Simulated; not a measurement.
# Ta2O5: field gradients as cell or settings change, part 2 of 4

Aim: follow the field gradients at the nuclei of Ta2O5 through further changes. The cell is an entry of the Crystallography Open Database (COD). Its positions were relaxed in an earlier run. Planned: ions relaxed at fixed cell; functional r2SCAN at the relaxed positions; z stretched by -3 %, ions relaxed; z stretched by -2 %, ions relaxed.

DFT, PBE, plane-wave PAW, default files, scalar-relativistic, frozen cores, as far as a step names no other.

### 3 Functional r2SCAN at the relaxed positions

Input file input.yaml:

```yaml
crystal:
  lattice:
    - [3.677, 0.0, 0.0]
    - [0.0, 6.217, 0.0]
    - [0.0, 0.0, 7.794]
  atoms:
    - { symbol: Ta, position: [0.5, 0.5, 0.5] }
    - { symbol: Ta, position: [0.5, 0.5, 0.0] }
    - { symbol: Ta, position: [0.0, 0.0, 0.5] }
    - { symbol: Ta, position: [0.0, 0.0, 0.0] }
    - { symbol: O, position: [0.9985784912, 0.6779745145, 0.5] }
    - { symbol: O, position: [0.0014215088, 0.3220254855, 0.5] }
    - { symbol: O, position: [0.0014215088, 0.6779745145, 0.0] }
    - { symbol: O, position: [0.9985784912, 0.3220254855, 0.0] }
    - { symbol: O, position: [0.5, 0.5, 0.75] }
    - { symbol: O, position: [0.5, 0.5, 0.25] }
    - { symbol: O, position: [0.5, 0.0, 0.5] }
    - { symbol: O, position: [0.5, 0.0, 0.0] }
    - { symbol: O, position: [0.0, 0.0, 0.75] }
    - { symbol: O, position: [0.0, 0.0, 0.25] }
kpoints:
  mp_grid: { grid: [7, 4, 3] }
scf:
  occupations: { method: fermi_dirac, width: 0.02 }
hamiltonian:
  xc: r2scan
  pseudopotentials: { kind: paw, frozen_core: stored }
output:
  forces: true
  stress: true
  populations: true
  efg: { quadrupole_moments_barn: { Ta: 3.17, O: -0.02558 } }
  write_density: true
  write_potential: true
  elf: true
  volumetric_format: npy
```

Run with:

```
$ dft run input.yaml --threads 4 --pin off --max-ram 8192MiB --backend cpu --events-out ev --progress --plain --runs-dir out
```

Output:

```text
Warning: RAYON_NUM_THREADS=4 ignored (pool sized by the plan → 4); use --threads N
Ta: output.efg is read without spin–orbit coupling, which moves field gradients at and beside such atoms by some per cent and up to a factor of two; PAW files take it under magnetization.noncollinear and magnetization.spin_orbit
Engine: dft, x86_64-unknown-linux-gnu
Pseudopotentials: kind: paw
Pseudopotential: Ta, paw, valence charge 13, recommended cutoff 500 eV (meta_gga), Ta.paw
Pseudopotential: O, paw, valence charge 6, recommended cutoff 500 eV (meta_gga), O.paw
Functional definition: r2SCAN
  parameter k0 = 0.174
  parameter k1 = 0.065
  parameter a1 = 4.9479
  exchange = r2scan_x(k0 = k0, k1 = k1, a1 = a1)
  correlation = r2scan_c
Crystal: 14 atoms, lattice volume = 178.170 Å³
Basis set: ecut = 500 eV, 4559 PW (Γ), exchange–correlation on 108×192×240 points (64 copies of the dense FFT grid, shifted against one another)
Bands: 70, of which v1, the nominal top of the filled ones, is band 56 counted from 1 (55 counted from 0)
Symmetry: 8 space group operations
Space group: Pccm (ITA 49), of the structure as read, at distance tolerance 5.6e-5 Å
k-points: 24 of 84
Non-local potential: Ta, projectors of the file, l = 0: 3, l = 1: 2, l = 2: 2, l = 3: 1
Non-local potential: O, projectors of the file, l = 0: 2, l = 1: 2, l = 2: 1
PAW form: soft (Blöchl's): semilocal exchange-correlation on the pseudo side does not see the compensation charge
PAW frozen core: Ta, as the file was generated: the input asks for it (`frozen_core: stored`)
PAW frozen core: O, as the file was generated: the input asks for it (`frozen_core: stored`)
PAW one-centre angular grid: Ta, 590 points (default); XC on 160 Gauss nodes
PAW one-centre angular grid: O, 302 points (default); XC on 160 Gauss nodes
Initial density: superposition of atomic densities (neutral atoms: chi_scale 0, normalization atom), corrected by the library's trained network
Initial wavefunctions: pseudopotential atomic-orbital guess
Functional: x = r2scan, c = r2scan; τ floored in thin density (d = 2e-4 eV/Å³)
SCF iter   1: F=—  HF=-45475.280940 eV  |F-HF|=—  |Δ(HF+E_count)|=         —  Δρ=1.64e-2  dr2=6.54e-1  dr2_τ=1.06e0  ethr=1.77e-3  ⟨swp⟩=6.2  Hψ=6448  notcnv=0  defer=35
preconditioner: auto → Resta (q_TF=auto, 2.525 Å⁻¹)  ε∞=5.5  [insulator: Δε(μ)=1.288 eV  Ē_g=11.770 eV  σ=0.020 eV  W_gap=1.00  n_scr=44 (ndim 8)  ℏωp=24.9 eV  f_vac=0.093  D(μ)=0.00/eV (n_scr^D=0)  ε∞_Penn≈5.5]
SCF iter   2: F=—  HF=-45475.351143 eV  |F-HF|=—  |Δ(HF+E_count)|=   7.02e-2  Δρ=7.64e-3  dr2=6.37e-2  dr2_τ=2.98e-2  ethr=5.84e-4  ⟨swp⟩=3.2  Hψ=2869  notcnv=0  defer=197
SCF iter   3: F=—  HF=-45475.351026 eV  |F-HF|=—  |Δ(HF+E_count)|=   1.17e-4  Δρ=3.54e-3  dr2=2.23e-2  dr2_τ=1.52e-3  ethr=5.69e-5  ⟨swp⟩=2.2  Hψ=2295  notcnv=0  defer=197
SCF iter   4: F=—  HF=-45475.349090 eV  |F-HF|=—  |Δ(HF+E_count)|=   1.94e-3  Δρ=9.54e-4  dr2=1.75e-3  dr2_τ=2.66e-4  ethr=1.99e-5  ⟨swp⟩=2.0  Hψ=2331  notcnv=0  defer=197
SCF iter   5: F=—  HF=-45475.348993 eV  |F-HF|=—  |Δ(HF+E_count)|=   9.74e-5  Δρ=4.37e-4  dr2=3.46e-4  dr2_τ=4.41e-5  ethr=1.56e-6  ⟨swp⟩=2.0  Hψ=2426  notcnv=0  defer=197
SCF iter   6: F=—  HF=-45475.349020 eV  |F-HF|=—  |Δ(HF+E_count)|=   2.75e-5  Δρ=1.59e-4  dr2=4.78e-5  dr2_τ=5.25e-6  ethr=3.09e-7  ⟨swp⟩=2.0  Hψ=2376  notcnv=0  defer=197
SCF iter   7: F=—  HF=-45475.349087 eV  |F-HF|=—  |Δ(HF+E_count)|=   6.66e-5  Δρ=8.12e-5  dr2=9.75e-6  dr2_τ=1.55e-6  ethr=4.27e-8  ⟨swp⟩=2.0  Hψ=2506  notcnv=0  defer=197
SCF iter   8: F=—  HF=-45475.349087 eV  |F-HF|=—  |Δ(HF+E_count)|=   2.33e-7  Δρ=1.93e-5  dr2=6.47e-7  dr2_τ=7.64e-8  ethr=8.71e-9  ⟨swp⟩=2.0  Hψ=2364  notcnv=0  defer=197
SCF iter   9: F=-45475.349087 eV  HF=-45475.349087 eV  |F-HF|=2.78e-8  |Δ(HF+E_count)|=   3.05e-7  Δρ=6.02e-6  dr2=6.62e-8  dr2_τ=5.47e-9  ethr=8.93e-11  ⟨swp⟩=16.0  Hψ=12787  notcnv=0
SCF 1 converged in 9 iterations: F = -45475.349087 eV  dr2 = 6.62e-8
SCF converged after 9 iterations
Free energy (F): -45475.349087 eV
Harris-Foulkes:  -45475.349087 eV  (|F-HF|=2.78e-8)
Internal energy: -45475.349087 eV  (E = F + TS)
E sigma→0 (E₀):  -45475.349087 eV
Fermi energy:    9.141599 eV
--- Per-component energies (eV) ---
  E_band       = -1060.517594
  E_kinetic    = 3218.370241
  E_local      = -7475.827127  (includes V_loc(G=0)·N_el)
  E_nonlocal   = 527.758694
  E_hartree    = 2673.230567
  E_xc         = -1546.650627
  E_vxc        = -1936.769689  (∫ρ·V_xc dr)
  E_paw        = -35293.303977  (= ΣΔE_a)
  E_vpaw       = -852.626379  (= ΣTr[D̂ρ^β])
  E_aug_tail   = 0.010410  (compensation charges beyond the density's cutoff)
  E_vtau       = 112.104880  (kinetic-family band-sum trace: ∫τ·v_τ [+ j·A + Jᵃ·Aᵃ] dr)
  E_ewald      = -7578.937268
  E_smearing   = -0.000000  (= −TS)
  E_closure    = 0.000000  (closes the sum)
  Σ components = -45475.349087   (vs F -45475.349087, Δ=0.00e0)
--- Forces (eV/Å), atoms counted from 1 ---
  atom   1  Ta     0.00000000     0.00000000     0.00000000
  atom   2  Ta     0.00000000    -0.00000000     0.00000000
  atom   3  Ta     0.00000000    -0.00000000     0.00000000
  atom   4  Ta     0.00000000     0.00000000     0.00000000
  atom   5  O      0.02038231     0.09756002     0.00000000
  atom   6  O     -0.02038231    -0.09756002     0.00000000
  atom   7  O     -0.02038231     0.09756002     0.00000000
  atom   8  O      0.02038231    -0.09756002     0.00000000
  atom   9  O     -0.00000000     0.00000000     0.00000000
  atom  10  O      0.00000000    -0.00000000     0.00000000
  atom  11  O      0.00000000    -0.00000000     0.00000000
  atom  12  O      0.00000000    -0.00000000     0.00000000
  atom  13  O     -0.00000000    -0.00000000     0.00000000
  atom  14  O      0.00000000     0.00000000     0.00000000
  max |Σ_I F_I| component: 1.26e-29 eV/Å
--- Stress (GPa, compression-positive) ---
        2.565642       0.000000       0.000000
        0.000000      12.040442      -0.000000
        0.000000      -0.000000      -7.501814
  P = ⅓ Tr σ = 2.3681 GPa (23.681 kbar)
--- PAW observables at the nuclei: V_zz in 10²¹ V/m², potentials from the cell's mean, atoms counted from 1 ---
  atom   1  Ta V_zz =   +63.803585   η = 0.7829   by run symmetry: allowed   C_q = +4890.5613 MHz
            electrostatic potential = -14484.865888 V   contact ρ = none
  atom   2  Ta V_zz =   +63.803585   η = 0.7829   by run symmetry: allowed   C_q = +4890.5613 MHz
            electrostatic potential = -14484.865888 V   contact ρ = none
  atom   3  Ta V_zz =   -46.158104   η = 0.8697   by run symmetry: allowed   C_q = -3538.0306 MHz
            electrostatic potential = -14488.700534 V   contact ρ = none
  atom   4  Ta V_zz =   -46.158104   η = 0.8697   by run symmetry: allowed   C_q = -3538.0306 MHz
            electrostatic potential = -14488.700534 V   contact ρ = none
  atom   5  O  V_zz =    +6.810032   η = 0.5178   by run symmetry: allowed   C_q = -4.2122 MHz
            electrostatic potential = -625.952925 V   contact ρ = none
  atom   6  O  V_zz =    +6.810032   η = 0.5178   by run symmetry: allowed   C_q = -4.2122 MHz
            electrostatic potential = -625.952925 V   contact ρ = none
  atom   7  O  V_zz =    +6.810032   η = 0.5178   by run symmetry: allowed   C_q = -4.2122 MHz
            electrostatic potential = -625.952925 V   contact ρ = none
  atom   8  O  V_zz =    +6.810032   η = 0.5178   by run symmetry: allowed   C_q = -4.2122 MHz
            electrostatic potential = -625.952925 V   contact ρ = none
  atom   9  O  V_zz =    -3.101854   η = 0.5706   by run symmetry: allowed   C_q = +1.9186 MHz
            electrostatic potential = -625.679432 V   contact ρ = none
  atom  10  O  V_zz =    -3.101854   η = 0.5706   by run symmetry: allowed   C_q = +1.9186 MHz
            electrostatic potential = -625.679432 V   contact ρ = none
  atom  11  O  V_zz =    +7.053637   η = 0.0061   by run symmetry: allowed   C_q = -4.3628 MHz
            electrostatic potential = -626.875477 V   contact ρ = none
  atom  12  O  V_zz =    +7.053637   η = 0.0061   by run symmetry: allowed   C_q = -4.3628 MHz
            electrostatic potential = -626.875477 V   contact ρ = none
  atom  13  O  V_zz =    -2.589075   η = 0.0686   by run symmetry: allowed   C_q = +1.6014 MHz
            electrostatic potential = -627.793675 V   contact ρ = none
  atom  14  O  V_zz =    -2.589075   η = 0.0686   by run symmetry: allowed   C_q = +1.6014 MHz
            electrostatic potential = -627.793675 V   contact ρ = none
--- Band table (eV; the first three rows and the last of 24) ---
  k-point 0: bands = ["-63.2335", "-63.2330", "-60.5347", "-60.5341", "-29.1005", "-29.0960", "-28.8893", "-28.7752", "-28.6671", "-28.6628", "-26.6821", "-26.6775", "-26.5797", "-26.5746", "-26.3908", "-26.2641", "-11.6361", "-11.4819", "-11.0941", "-11.0157", "-10.8847", "-9.6367", "-9.4351", "-9.4116", "-9.1489", "-7.7519", "1.1750", "1.4443", "1.4801", "2.4974", "2.5318", "3.1355", "3.1774", "4.6918", "4.7255", "4.8394", "4.8934", "4.9831", "5.2265", "5.3224", "5.3992", "5.5732", "5.8978", "5.9248", "6.1777", "6.4023", "6.4029", "6.5342", "6.8012", "6.9744", "7.2927", "7.5622", "7.9564", "7.9854", "8.0412", "8.1711", "9.6468", "9.9112", "10.0340", "10.3525", "11.4741", "11.5310", "11.6786", "12.8736", "12.9371", "12.9577", "14.3479", "14.6764", "15.1962", "15.2361"]
  k-point 1: bands = ["-63.2334", "-63.2331", "-60.5345", "-60.5342", "-29.0994", "-29.0972", "-28.8612", "-28.8041", "-28.6660", "-28.6639", "-26.6810", "-26.6787", "-26.5784", "-26.5759", "-26.3596", "-26.2963", "-11.5741", "-11.5044", "-11.0521", "-11.0241", "-10.6585", "-10.0236", "-9.4292", "-9.4175", "-8.8444", "-8.1529", "1.4528", "1.4692", "2.1098", "2.5060", "2.5231", "3.4676", "4.0081", "4.0231", "4.2454", "4.6999", "4.7177", "5.2506", "5.2943", "5.3046", "5.3426", "5.4300", "5.7916", "5.9355", "6.1444", "6.1972", "6.2774", "6.5723", "6.7385", "6.8812", "7.0918", "7.3888", "7.5467", "7.6651", "7.8529", "7.9525", "9.7411", "9.8615", "10.8560", "11.0383", "11.4881", "11.5166", "12.2588", "12.2874", "12.5260", "13.3871", "13.9748", "14.5396", "14.7103", "15.1947"]
  k-point 2: bands = ["-63.2335", "-63.2330", "-60.5347", "-60.5341", "-29.0992", "-29.0948", "-28.8893", "-28.7752", "-28.6670", "-28.6627", "-26.6823", "-26.6777", "-26.5824", "-26.5773", "-26.3908", "-26.2641", "-11.4881", "-11.3213", "-11.1178", "-10.9972", "-10.8326", "-9.7108", "-9.6783", "-9.6362", "-9.1365", "-7.7531", "1.1752", "2.0020", "2.0528", "2.5951", "2.6317", "3.1351", "3.3099", "4.5486", "4.5604", "4.7303", "4.7754", "4.7959", "4.9212", "5.1913", "5.4113", "5.7381", "6.0183", "6.0490", "6.3916", "6.3945", "6.4533", "6.5054", "6.6273", "6.6584", "6.7295", "6.9419", "7.6778", "7.8482", "7.9452", "8.1690", "10.0418", "10.0685", "10.3078", "10.4747", "11.6654", "11.8278", "11.8765", "12.6951", "12.9354", "12.9647", "14.6711", "14.7257", "15.0580", "15.5028"]
  k-point 23: bands = ["-63.2315", "-63.2312", "-60.5329", "-60.5326", "-29.0785", "-29.0763", "-28.8559", "-28.7992", "-28.7883", "-28.7859", "-26.9460", "-26.9433", "-26.5658", "-26.5633", "-26.3476", "-26.2847", "-10.7104", "-10.4412", "-10.4215", "-10.2124", "-10.2108", "-9.9942", "-8.9584", "-8.9320", "-8.7980", "-8.1110", "1.5677", "1.5682", "1.6553", "1.6896", "2.1624", "2.9043", "3.3985", "3.6863", "4.0321", "4.1190", "4.1248", "4.1657", "4.2755", "4.3810", "4.3874", "4.6352", "4.7952", "5.1845", "5.2543", "5.2766", "5.6750", "5.9317", "6.0301", "6.2532", "6.4323", "6.8137", "7.4107", "7.7099", "7.8786", "8.5496", "10.1324", "10.1744", "10.3833", "11.5145", "11.8434", "12.4049", "12.4434", "12.7899", "13.7331", "14.6135", "14.6899", "14.8114", "15.4793", "16.1851"]
--- Löwdin populations: 14 sites ---
  site symbol       q [e]
     0     Ta     11.0105
     1     Ta     11.0105
     2     Ta     11.2204
     3     Ta     11.2204
     4      O      6.7158
     5      O      6.7158
     6      O      6.7158
     7      O      6.7158
     8      O      6.6511
     9      O      6.6511
    10      O      6.6707
    11      O      6.6707
    12      O      6.7485
    13      O      6.7485
  spilling = 0.004773 (of n_electrons = 112.000000)
```

It took 4.3 s on 4 threads of AMD EPYC 9R45 (Zen 5), shared host; peak memory 1.1 GiB.

The run ends with gap on the mesh 0.66 eV, largest force 0.100 eV/Å, pressure 2.4 GPa.

Beside the values of step 2 (V_zz in 10²¹ V/m²):

```csv
site,atoms,"V_zz, PBE, rigid cores","V_zz, r2SCAN, rigid cores","η, PBE, rigid cores","η, r2SCAN, rigid cores"
Ta1,"1, 2",63.9,63.8,0.80,0.78
Ta3,"3, 4",-46.5,-46.2,0.90,0.87
O5,"5, 6, 7, …",6.45,6.81,0.54,0.52
O9,"9, 10",-2.76,-3.10,0.71,0.57
O11,"11, 12",7.09,7.05,0.02,0.01
O13,"13, 14",-2.45,-2.59,0.18,0.07
```

The sizes of the gradients above 0.15 moved by 3 % in the median, 12 % at the site that moves most (small gradients counted from 0.15; O9, -2.76 to -3.10). The cutoff follows the datasets, from 420 to 500 eV. With rigid cores the core electrons don't respond to the crystal's field.

Density in a lattice plane of the grid's cell (edges 6.22 and 7.79 Å, at 0.000 of the third edge), which holds Ta and O.

Ten even steps from ' ' (0.02 e/Å³) to '@' (7.50 e/Å³):
```
**++::  ..::++++::      ::++++::..  ::++
::..        ..              ..        ..
....                                  ..
**==..                              ..==
@@##::                              ::##
**==..                              ..==
....                                  ..
::..        ....          ....        ..
++++::  ..::++++::      ::++++::..  ::++
==++==....++@@@@==..  ..==@@@@++....==++
++++::  ..::++++::      ::++++::..  ::++
::..        ....          ....        ..
....                                  ..
**==..                              ..==
@@##::                              ::##
**==..                              ..==
....                                  ..
::..        ..              ..        ..
**++::  ..::++++::      ::++++::..  ::++
==++==....++@@@@==..  ..==@@@@++....==++
```
Columns run along the first of these edges and rows up along the second, over one cell in 20 and 20 even steps from the bottom left corner. Atoms in the plane (fractional): Ta at (0.00, 0.50), Ta at (0.00, 0.00), O at (0.68, 0.50), O at (0.32, 0.50), O at (0.68, 0.00), O at (0.32, 0.00), O at (0.00, 0.75), O at (0.00, 0.25).

ELF in the same plane.

Ten even steps from ' ' (0.00) to '@' (0.84):
```
**%%##::**@@@@@@@@++  ++@@@@@@@@**::##%%
++==::  --%%@@@@%%--  --%%@@@@%%--  ::==
****++::  ..====::      ::====..  ::++**
%%@@@@**..                      ..**@@@@
::##@@%%--                      --%%@@##
%%@@@@**..                      ..**@@@@
****==::  ::====::      ::====::  ::==**
++++::..--%%@@@@%%--  --%%@@@@%%--..::++
**%%##::**@@%%@@@@++  ++@@@@%%@@**::##%%
  ==%%--##@@==++@@**  **@@++==@@##--%%==
**%%##::**@@%%@@@@++  ++@@@@%%@@**::##%%
++++::..--%%@@@@%%--  --%%@@@@%%--..::++
****==::  ::====::      ::====::  ::==**
%%@@@@**..                      ..**@@@@
::##@@%%--                      --%%@@##
%%@@@@**..                      ..**@@@@
****++::  ..====::      ::====..  ::++**
++==::  --%%@@@@%%--  --%%@@@@%%--  ::==
**%%##::**@@@@@@@@++  ++@@@@@@@@**::##%%
  ==%%--##@@====@@**  **@@====@@##--%%==
```
Columns run along the first of these edges and rows up along the second, over one cell in 20 and 20 even steps from the bottom left corner. Atoms in the plane (fractional): Ta at (0.00, 0.50), Ta at (0.00, 0.00), O at (0.68, 0.50), O at (0.32, 0.50), O at (0.68, 0.00), O at (0.32, 0.00), O at (0.00, 0.75), O at (0.00, 0.25).

Both are smooth fields of the valence electrons: close to the nuclei they are not physical.

Maxima of ELF outside the ion cores: 0.84 beside O, off the lines to its neighbours, 0.6 Å from O; 0.84 in the shell around O, 0.6 Å from O; 0.83 on the O–Ta line, 0.6 Å from O.

(Part 2 of 4 ends here.)
